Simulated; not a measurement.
# Al3Cr(001) (I4/mmm bulk, slab 10 Å thick): what a tunnelling microscope would see

Aim: relax Al3Cr(001) (I4/mmm bulk, slab 10 Å thick), then simulate its STM images at several biases.

Computed with an electronic-structure code (DFT PBE, scalar-relativistic, plane waves, PAW, unless a step's input says otherwise).

### 1 The system as given

Symmetry: P4mm, No. 99, tetragonal system. The conventional cell has a = 3.799 Å, b = 3.799 Å, c = 28.054 Å, α = 90.00°, β = 90.00°, γ = 90.00°. Al (site symmetry 2mm) has 6 Al at 2.69 to 2.77 Å and 2 Cr at 2.77 Å as nearest neighbours. Around Al (site symmetry 4mm) lie 4 Cr at 2.69 Å and 8 Al at 2.77 Å. Cr (site symmetry 4mm) is surrounded by 12 Al at 2.69 to 2.77 Å. Around Al (site symmetry 2mm) lie 8 Al at 2.69 to 2.77 Å and 4 Cr at 2.77 Å. Al (site symmetry 4mm) has 4 Cr at 2.69 Å and 4 Al at 2.77 Å as nearest neighbours. Only part of the 9 independent sites is listed.

Coordinates:

```xyz
12
Lattice="3.7988 0.0000 0.0000 0.0000 3.7988 0.0000 0.0000 0.0000 28.0536" Properties=species:S:1:pos:R:3 pbc="T T T"
Al    1.8994    0.0000    9.0000
Al    0.0000    1.8994    9.0000
Al    0.0000    0.0000   11.0107
Cr    1.8994    1.8994   11.0107
Al    0.0000    1.8994   13.0214
Al    1.8994    0.0000   13.0214
Al    1.8994    1.8994   15.0322
Cr    0.0000    0.0000   15.0322
Al    1.8994    0.0000   17.0429
Al    0.0000    1.8994   17.0429
Al    0.0000    0.0000   19.0536
Cr    1.8994    1.8994   19.0536
```

Slab cut from the bulk at the bulk's listed lattice constants, lower half held.

### 2 Relaxing the atoms

Contents of input.yaml:

```yaml
crystal:
  lattice:
    - [3.79883188, 0.0, 0.0]
    - [0.0, 3.79883188, 0.0]
    - [0.0, 0.0, 28.0536034503]
  atoms:
    - { symbol: Al, position: [0.5, 0.0, 0.3208144015] }
    - { symbol: Al, position: [0.0, 0.5, 0.3208144015] }
    - { symbol: Al, position: [0.0, 0.0, 0.3924886409] }
    - { symbol: Cr, position: [0.5, 0.5, 0.3924886409], spin: 3.0 }
    - { symbol: Al, position: [0.0, 0.5, 0.4641628803] }
    - { symbol: Al, position: [0.5, 0.0, 0.4641628803] }
    - { symbol: Al, position: [0.5, 0.5, 0.5358371197] }
    - { symbol: Cr, position: [0.0, 0.0, 0.5358371197], spin: 3.0 }
    - { symbol: Al, position: [0.5, 0.0, 0.6075113591] }
    - { symbol: Al, position: [0.0, 0.5, 0.6075113591] }
    - { symbol: Al, position: [0.0, 0.0, 0.6791855985] }
    - { symbol: Cr, position: [0.5, 0.5, 0.6791855985], spin: 3.0 }
basis:
  ecutwfc: 420.0
  fft_grid_basis: typed
kpoints:
  mp_grid: { grid: [7, 7, 1] }
hamiltonian:
  xc: pbe
  pseudopotentials: { kind: paw }
scf:
  occupations: { method: gaussian, width: 0.1 }
output:
  forces: true
  eigenvalues: true
  populations: true
efield:
  axis: 3
  dipole_correction: true
  ramp_width: 0.04
magnetization:
  spin_polarized: true
relax:
  adjacent_minimum: "off"
  f_tol: 0.04
  max_steps: 40
  constraints: [{ sites: [0, 1, 2, 3, 4, 5] }]
```

On the command line:

```bash
dft run input.yaml --threads 1 --pin off --max-ram 2211MiB --backend cpu --events-out ev --progress --plain --runs-dir out
```

The log of the run:

```text
Warning: RAYON_NUM_THREADS=1 ignored (pool sized by the plan → 1); use --threads N
Engine: dft, aarch64-unknown-linux-gnu
Pseudopotentials: kind: paw
Pseudopotential: Al, paw, valence charge 3, recommended cutoff 420 eV (normal), Al.paw
Pseudopotential: Cr, paw, valence charge 14, recommended cutoff 420 eV (normal), Cr.paw
Functional definition: PBE
  parameter kappa = 0.804
  parameter beta = 0.06672455060314922
  exchange = pbe_x(kappa = kappa, mu = beta*pi^2/3)
  correlation = pbe_c(beta = beta)
Crystal: 12 atoms, lattice volume = 404.845 Å³
Basis set: ecut = 420 eV, 7877 PW (Γ), exchange–correlation on 54×54×384 points (8 copies of the dense FFT grid, shifted against one another)
Bands: 51, of which v1, the nominal top of the filled ones, is band 35 counted from 1 (34 counted from 0)
Symmetry: 8 space group operations
k-points: 10 of 49
Non-local potential: Al, projectors of the file, l = 0: 2, l = 1: 2, l = 2: 1
Non-local potential: Cr, projectors of the file, l = 0: 3, l = 1: 2, l = 2: 3, l = 3: 1
PAW form: soft (Blöchl's): semilocal exchange-correlation on the pseudo side does not see the compensation charge
PAW one-centre angular grid: Al, 110 points (default); XC on 64 Gauss nodes
PAW one-centre angular grid: Cr, 590 points (default); XC on 64 Gauss nodes
Initial density: superposition of atomic densities (neutral atoms: chi_scale 0, normalization atom)
Starting moments: Σ|m| = 9 μB on 3 of 12 sites
Initial wavefunctions: pseudopotential atomic-orbital guess
Functional: x = pbe(κ = 0.804, μ = 0.2195149727645171), c = pbe(β = 0.06672455060314922)
SCF iter   1: F=—  HF=-14973.629578 eV  |F-HF|=—  |Δ(HF+E_count)|=         —  Δρ=4.49e-2 (↑4.49e-2 ↓2.48e-2)  dr2=4.28e1  dr2_m=6.32e-1  M=7.138 μB ∫|m|=8.055 μB  β_m=1.00  ethr=3.10e-3  p=-0.000 e·Å  D=-6.51e-7 V/Å  ΔV_dip=0.00 eV  dr2_dipole=4.95e-1  V_vac-E_F(+/−)=6.94/6.94 eV  ⟨swp⟩=11.5  Hψ=5923  notcnv=0
Mixer restart at iter 1: flushing history
efield: sawtooth ramp at fractional position 0.9800 (placed from the atoms, in the widest stretch of the axis that holds none; the zero of the levels goes with the place), width 0.0400; the density the first Hamiltonian is built on has a dipole p = -0.000 e·Å; the dipole correction subtracts the counter field D = -6.51e-7 V/Å, which shifts the + side's vacuum level by +0.00 eV against the − side's; the planar-averaged density in the ramp window peaks in size at 1.7e-6 e/Å³
preconditioner: auto → LDOS  [metal: Δε(μ)=0.027 eV  Ē_g=6.124 eV  σ=0.100 eV  W_gap=0.15  n_scr=62 (ndim 8)  ℏωp=12.4 eV  f_vac=0.478  D(μ)=7.92/eV (n_scr^D=44)]
spin=Collinear: LDOS preconditioning applied to the charge; magnetization (m = ρ↑ − ρ↓) channel mixes plain (no charge-response kernel on spin).
SCF iter   2: F=—  HF=-14970.234394 eV  |F-HF|=—  |Δ(HF+E_count)|=    3.40e0  Δρ=1.99e-2 (↑1.32e-2 ↓1.99e-2)  dr2=1.63e1  dr2_m=6.33e-2  M=6.929 μB ∫|m|=8.311 μB  β_m=0.40  ethr=3.10e-3  p=-0.013 e·Å  D=-5.80e-3 V/Å  ΔV_dip=0.16 eV  dr2_dipole=1.21e-1  V_vac-E_F(+/−)=6.38/6.22 eV  ⟨swp⟩=3.0  Hψ=2115  notcnv=0  defer=157
density mixer auto → msr1: a metal under ldos (density of states about μ 1.41 of a free-electron gas's, 62 screened modes)
SCF iter   3: F=—  HF=-14968.934216 eV  |F-HF|=—  |Δ(HF+E_count)|=    1.30e0  Δρ=9.91e-3 (↑9.62e-3 ↓9.91e-3)  dr2=2.53e0  dr2_m=2.81e-1  M=6.567 μB ∫|m|=8.363 μB  β_m=0.64  ethr=3.10e-3  p=-0.014 e·Å  D=-6.25e-3 V/Å  ΔV_dip=0.18 eV  dr2_dipole=3.07e-4  V_vac-E_F(+/−)=5.42/5.24 eV  ⟨swp⟩=3.6  Hψ=2136  notcnv=0  defer=160
SCF iter   4: F=—  HF=-14968.999024 eV  |F-HF|=—  |Δ(HF+E_count)|=   6.48e-2  Δρ=1.72e-3 (↑1.72e-3 ↓1.68e-3)  dr2=7.80e-2  dr2_m=7.94e-3  M=6.431 μB ∫|m|=8.144 μB  β_m=0.76  ethr=3.10e-3  p=0.004 e·Å  D=1.75e-3 V/Å  ΔV_dip=-0.05 eV  dr2_dipole=1.40e-2  V_vac-E_F(+/−)=4.52/4.57 eV  ⟨swp⟩=2.7  Hψ=1365  notcnv=0  defer=148
SCF iter   5: F=—  HF=-14969.035884 eV  |F-HF|=—  |Δ(HF+E_count)|=         —  Δρ=3.77e-3 (↑3.77e-3 ↓3.36e-3)  dr2=2.13e-2  dr2_m=4.33e-2  M=6.385 μB ∫|m|=8.000 μB  β_m=0.76  ethr=1.13e-4  p=0.005 e·Å  D=2.11e-3 V/Å  ΔV_dip=-0.06 eV  dr2_dipole=1.53e-4  V_vac-E_F(+/−)=4.36/4.42 eV  ⟨swp⟩=3.1  Hψ=1926  notcnv=0  defer=148
SCF iter   6: F=—  HF=-14969.032386 eV  |F-HF|=—  |Δ(HF+E_count)|=   3.50e-3  Δρ=1.96e-3 (↑1.42e-3 ↓1.96e-3)  dr2=4.73e-3  dr2_m=1.04e-2  M=6.312 μB ∫|m|=7.870 μB  β_m=0.88  ethr=3.09e-5  p=0.006 e·Å  D=2.60e-3 V/Å  ΔV_dip=-0.07 eV  dr2_dipole=5.62e-4  V_vac-E_F(+/−)=4.29/4.36 eV  ⟨swp⟩=2.3  Hψ=1560  notcnv=0  defer=148
SCF iter   7: F=—  HF=-14969.035392 eV  |F-HF|=—  |Δ(HF+E_count)|=   3.01e-3  Δρ=1.79e-3 (↑1.79e-3 ↓1.22e-3)  dr2=2.93e-3  dr2_m=8.08e-3  M=6.195 μB ∫|m|=7.726 μB  β_m=0.83  ethr=6.85e-6  p=0.005 e·Å  D=2.19e-3 V/Å  ΔV_dip=-0.06 eV  dr2_dipole=6.21e-4  V_vac-E_F(+/−)=4.30/4.36 eV  ⟨swp⟩=2.8  Hψ=1809  notcnv=0  defer=148
SCF iter   8: F=—  HF=-14969.035300 eV  |F-HF|=—  |Δ(HF+E_count)|=   9.25e-5  Δρ=8.72e-4 (↑8.72e-4 ↓7.31e-4)  dr2=4.18e-3  dr2_m=1.64e-3  M=6.081 μB ∫|m|=7.582 μB  β_m=0.97  ethr=4.25e-6  p=0.003 e·Å  D=1.38e-3 V/Å  ΔV_dip=-0.04 eV  dr2_dipole=3.37e-4  V_vac-E_F(+/−)=4.29/4.33 eV  ⟨swp⟩=2.5  Hψ=1835  notcnv=0  defer=148
SCF iter   9: F=—  HF=-14969.035353 eV  |F-HF|=—  |Δ(HF+E_count)|=   5.32e-5  Δρ=4.80e-4 (↑4.80e-4 ↓3.51e-4)  dr2=1.59e-3  dr2_m=3.21e-4  M=5.916 μB ∫|m|=7.388 μB  β_m=0.98  ethr=4.25e-6  p=0.001 e·Å  D=4.66e-4 V/Å  ΔV_dip=-0.01 eV  dr2_dipole=3.00e-5  V_vac-E_F(+/−)=4.33/4.34 eV  ⟨swp⟩=2.3  Hψ=1769  notcnv=0  defer=148
SCF iter  10: F=—  HF=-14969.035329 eV  |F-HF|=—  |Δ(HF+E_count)|=   2.36e-5  Δρ=4.23e-4 (↑4.23e-4 ↓2.48e-4)  dr2=4.74e-4  dr2_m=3.82e-4  M=5.892 μB ∫|m|=7.369 μB  β_m=0.99  ethr=2.30e-6  p=0.001 e·Å  D=5.38e-4 V/Å  ΔV_dip=-0.02 eV  dr2_dipole=9.57e-5  V_vac-E_F(+/−)=4.34/4.35 eV  ⟨swp⟩=2.5  Hψ=1767  notcnv=0  defer=148
SCF iter  11: F=—  HF=-14969.035312 eV  |F-HF|=—  |Δ(HF+E_count)|=   1.72e-5  Δρ=1.92e-4 (↑1.92e-4 ↓1.19e-4)  dr2=3.80e-4  dr2_m=1.89e-5  M=5.818 μB ∫|m|=7.288 μB  β_m=0.80  ethr=6.88e-7  p=0.000 e·Å  D=2.71e-5 V/Å  ΔV_dip=-0.00 eV  dr2_dipole=4.19e-6  V_vac-E_F(+/−)=4.35/4.35 eV  ⟨swp⟩=2.8  Hψ=1796  notcnv=0  defer=148
SCF iter  12: F=—  HF=-14969.035253 eV  |F-HF|=—  |Δ(HF+E_count)|=   5.96e-5  Δρ=6.27e-5 (↑6.27e-5 ↓4.01e-5)  dr2=1.65e-5  dr2_m=7.71e-6  M=5.810 μB ∫|m|=7.279 μB  β_m=0.87  ethr=5.51e-7  p=-0.000 e·Å  D=-8.43e-6 V/Å  ΔV_dip=0.00 eV  dr2_dipole=1.78e-6  V_vac-E_F(+/−)=4.35/4.35 eV  ⟨swp⟩=2.5  Hψ=1742  notcnv=0  defer=148
SCF iter  13: F=-14969.035243 eV  HF=-14969.035256 eV  |F-HF|=1.33e-5  |Δ(HF+E_count)|=   3.75e-6  Δρ=2.74e-5 (↑1.78e-5 ↓2.74e-5)  dr2=1.41e-5  dr2_m=3.81e-7  M=5.800 μB ∫|m|=7.269 μB  ethr=2.39e-8  p=-0.000 e·Å  D=-2.99e-5 V/Å  ΔV_dip=0.00 eV  dr2_dipole=4.35e-7  V_vac-E_F(+/−)=4.35/4.35 eV  ⟨swp⟩=20.0  Hψ=6786  notcnv=0
SCF 1 converged in 13 iterations: F = -14969.035243 eV  dr2 = 1.41e-5
relax step   1: F+E_penalty+E_count = -14969.03524310 eV  Δ(F+E_penalty+E_count) = +0.000e0 eV  max|allowed force component| = 6.910e-1 eV/Å  Δτ_max = 0.0000 Å  (13 SCF iters, dr2 threshold 4.00e-5 eV, accepted)
[... 23 lines left out ...]
relax step   2: F+E_penalty+E_count = -14969.11908077 eV  Δ(F+E_penalty+E_count) = -8.384e-2 eV  max|allowed force component| = 2.355e-1 eV/Å  Δτ_max = 0.1184 Å  (13 SCF iters, dr2 threshold 2.98e-5 eV, accepted)
[... 15 lines left out ...]
relax step   3: F+E_penalty+E_count = -14969.12754718 eV  Δ(F+E_penalty+E_count) = -8.466e-3 eV  max|allowed force component| = 5.473e-2 eV/Å  Δτ_max = 0.0662 Å  (9 SCF iters, dr2 threshold 3.47e-6 eV, accepted)
[... 15 lines left out ...]
relax step   4: F+E_penalty+E_count = -14969.12796462 eV  Δ(F+E_penalty+E_count) = -4.174e-4 eV  max|allowed force component| = 1.044e-2 eV/Å  Δτ_max = 0.0063 Å  (10 SCF iters, accepted)
WARN: an SCF from ferrimagnetic starting moments (0.00, 0.00, 0.00, 3.00, 0.00, 0.00, 0.00, -3.00, 0.00, 0.00, 0.00, 3.00 Bohr magnetons, atom by atom) was not made, by what the run has read of turns of its moments that order reads lower: the deck asks for what bars it, or types moments that do (magnetization.spin_polarized, in the input reference, names some of the keys), or the run goes by scf.lower_state_search: light, the default, which as a rule tries one only behind a close that has lost an order of both signs, or on which an open d or half-filled 4f shell of a PAW file has lost a moment that was set nearer to Hund's than to what is left; or, under a Hubbard U, one that names an f shell that the input leaves bare beside given moments, or a larger moment for a shell of low spin that is given one. standard, with a start from the atoms, tries one behind each close (in a relaxation, ahead of its steps or at their end). To set out from that order, type those moments (crystal.atoms[].spin; where shells were raised to Hund's moment, beside crystal.symmetry.detect: false) under scf.lower_state_search: light. The bands of the close that named these starting moments, or of the one ahead of a search that led to it (under cold or Methfessel-Paxton smearing those of the Gaussian ahead of it) read a cost of -121.40 meV for the turn to them, carried on from a small turn (-121.40 by the pairs of d shells alone)
SCF converged after 10 iterations
Magnetization: 4.9606 μB (36.9803 up, 32.0197 down)
Absolute magnetization: 6.3679 μB (∫|ρ↑−ρ↓|, with the PAW one-centre terms)
Spin contamination: 0.4577 ħ² per cell (⟨S²⟩ above its minimum at these occupations)
Per-site moments (μB) at R_I (Å): [(0.01917956415454184, 1.108049160460952), (0.01917956415454189, 1.108049160460952), (-0.036812380340982304, 1.108049160460952), (1.8421805525944461, 1.108049160460952), (-0.041916876448774607, 1.108049160460952), (-0.0419168764487746, 1.108049160460952), (-0.014763795958498093, 1.1082515046297459), (0.7039094219897201, 1.1082515046297459), (-0.05255099425058347, 1.108049160460952), (-0.05255099425058339, 1.108049160460952), (-0.10486015422105191, 1.1149630018008347), (2.515256729110974, 1.109424164581306)]
Free energy (F): -14969.127965 eV
Harris-Foulkes:  -14969.127965 eV  (|F-HF|=2.88e-8)
Internal energy: -14969.094219 eV  (E = F + TS)
E sigma→0 (E₀):  -14969.111092 eV
Entropy (-TS):   -0.033746 eV (-2.812 meV/atom)
Fermi energy:    2.113851 eV
Dipole field:    D = -0.003876 V/Å  (p = -0.008672 e·Å, saw-weighted, corrected)
Work function:   Φ+ = 4.4395 eV   Φ− = 4.3307 eV
Levels:          The Fermi level and band energies are counted from a zero that moves with the ramp; work functions are not
--- Per-component energies (eV) ---
  E_band       = -1192.345782
  E_kinetic    = 1237.384077
  E_local      = -52984.498683  (includes V_loc(G=0)·N_el)
  E_nonlocal   = 339.256634
  E_hartree    = 25885.260837
  E_xc         = -773.607149
  E_vxc        = -790.707578  (∫ρ·V_xc dr)
  E_paw        = -7800.152916  (= ΣΔE_a)
  E_vpaw       = -764.431034  (= ΣTr[D̂ρ^β])
  E_aug_tail   = 0.001112  (compensation charges beyond the density's cutoff)
  E_efield     = 0.000017  (sawtooth field / dipole correction)
  E_vefield    = 0.123203  (∫n·V_field dr)
  E_ewald      = 19127.261853
  E_smearing   = -0.033746  (= −TS)
  E_closure    = 0.000000  (closes the sum)
  Σ components = -14969.127965   (vs F -14969.127965, Δ=0.00e0)
--- Forces (eV/Å), atoms counted from 1 ---
  atom   1  Al     0.00000000     0.00000000     0.07290899
  atom   2  Al     0.00000000     0.00000000     0.07290899
  atom   3  Al    -0.00000000     0.00000000    -0.06324451
  atom   4  Cr     0.00000000     0.00000000    -0.16830564
  atom   5  Al     0.00000000     0.00000000     0.03951263
  atom   6  Al     0.00000000     0.00000000     0.03951263
  atom   7  Al     0.00000000     0.00000000     0.00002386
  atom   8  Cr    -0.00000000     0.00000000     0.00234000
  atom   9  Al    -0.00000000     0.00000000     0.00787058
  atom  10  Al    -0.00000000     0.00000000     0.00787058
  atom  11  Al    -0.00000000     0.00000000    -0.00090522
  atom  12  Cr    -0.00000000     0.00000000    -0.01043514
  max |Σ_I F_I| component: 5.77e-5 eV/Å
--- Band table (eV; the first three rows and the last of 20) ---
  k-point 0 ↑: bands = ["-70.0519", "-69.9050", "-69.3836", "-41.5231", "-41.3859", "-41.3859", "-41.2976", "-41.2976", "-41.2465", "-40.8128", "-40.8128", "-40.6482", "-8.4874", "-7.7926", "-6.8595", "-5.1762", "-3.6510", "-1.8798", "-0.8071", "-0.5070", "-0.0866", "0.1011", "0.1011", "0.1061", "0.2518", "0.2518", "0.6848", "0.7591", "0.7591", "0.8649", "1.1259", "1.2384", "1.2920", "1.5196", "1.5196", "1.7734", "2.2899", "2.2899", "3.5917", "3.5917", "3.6309", "3.8445", "4.2635", "4.6114", "4.6114", "4.8616", "5.0307", "5.1585", "5.4651", "5.6244", "6.2195"]
[... 3 lines left out ...]
--- Relaxed structure (4 steps of the walk, 4 accepted, 0 SCFs on fresh bases) ---
  F+E_penalty+E_count = -14969.12796462 eV   max|allowed force component| = 1.044e-2 eV/Å
  atoms:
    - { symbol: Al, position: [0.5, 0.0, 0.3208144015] }
    - { symbol: Al, position: [0.0, 0.5, 0.3208144015] }
    - { symbol: Al, position: [0.0, 0.0, 0.3924886409000001] }
    - { symbol: Cr, position: [0.5, 0.5, 0.3924886409000001] }
    - { symbol: Al, position: [0.0, 0.5, 0.4641628803] }
    - { symbol: Al, position: [0.5, 0.0, 0.4641628803] }
    - { symbol: Al, position: [0.5, 0.5, 0.5364609971251092] }
    - { symbol: Cr, position: [-1.4258798861583477e-35, 0.0, 0.5346310140277114] }
    - { symbol: Al, position: [0.5, 0.0, 0.6074030916563116] }
    - { symbol: Al, position: [-3.168621969240772e-36, 0.5, 0.6074030916563116] }
    - { symbol: Al, position: [-2.8517597723166953e-35, 0.0, 0.6859908610612451] }
    - { symbol: Cr, position: [0.5, 0.5, 0.6752776905488628] }
--- Löwdin populations: 12 sites ---
  site symbol       q [e]    m [muB]
     0     Al      2.9728     0.0630
     1     Al      2.9728     0.0630
     2     Al      2.9839    -0.0987
     3     Cr     13.8154     2.0383
     4     Al      3.0189    -0.0844
     5     Al      3.0189    -0.0844
     6     Al      2.9410    -0.0146
     7     Cr     13.8810     0.7656
     8     Al      3.0452    -0.1117
     9     Al      3.0452    -0.1117
    10     Al      3.0912    -0.3037
    11     Cr     13.6898     2.8538
  spilling = 0.007593 (of n_electrons = 69.000000)
```

Caution: the run may have ended on a state that is not the lowest.

Run time: 5.4 min. Hardware: 1 thread of Arm Neoverse V1, shared host; peak memory 0.72 GiB.

The steps of the relaxation:

| step | E - E(step 1) (eV/cell) | largest force component (eV/Å) |
| --- | --- | --- |
| 1 | 0.0000 | 0.6910 |
| 2 | -0.0838 | 0.2355 |
| 3 | -0.0923 | 0.0547 |
| 4 | -0.0927 | 0.0104 |

Step 1 is the start.

The cell repeats along c, and a dipole correction in the vacuum removes the field between the copies.

Atoms 1, 2, 3, 4, 5, 6, counted from 1, stay fixed.

Read from this run: work function 4.44 eV (top face), 4.33 eV (bottom face); dipole along +c -0.009 e·Å per cell.

[end of part 1 of 2]
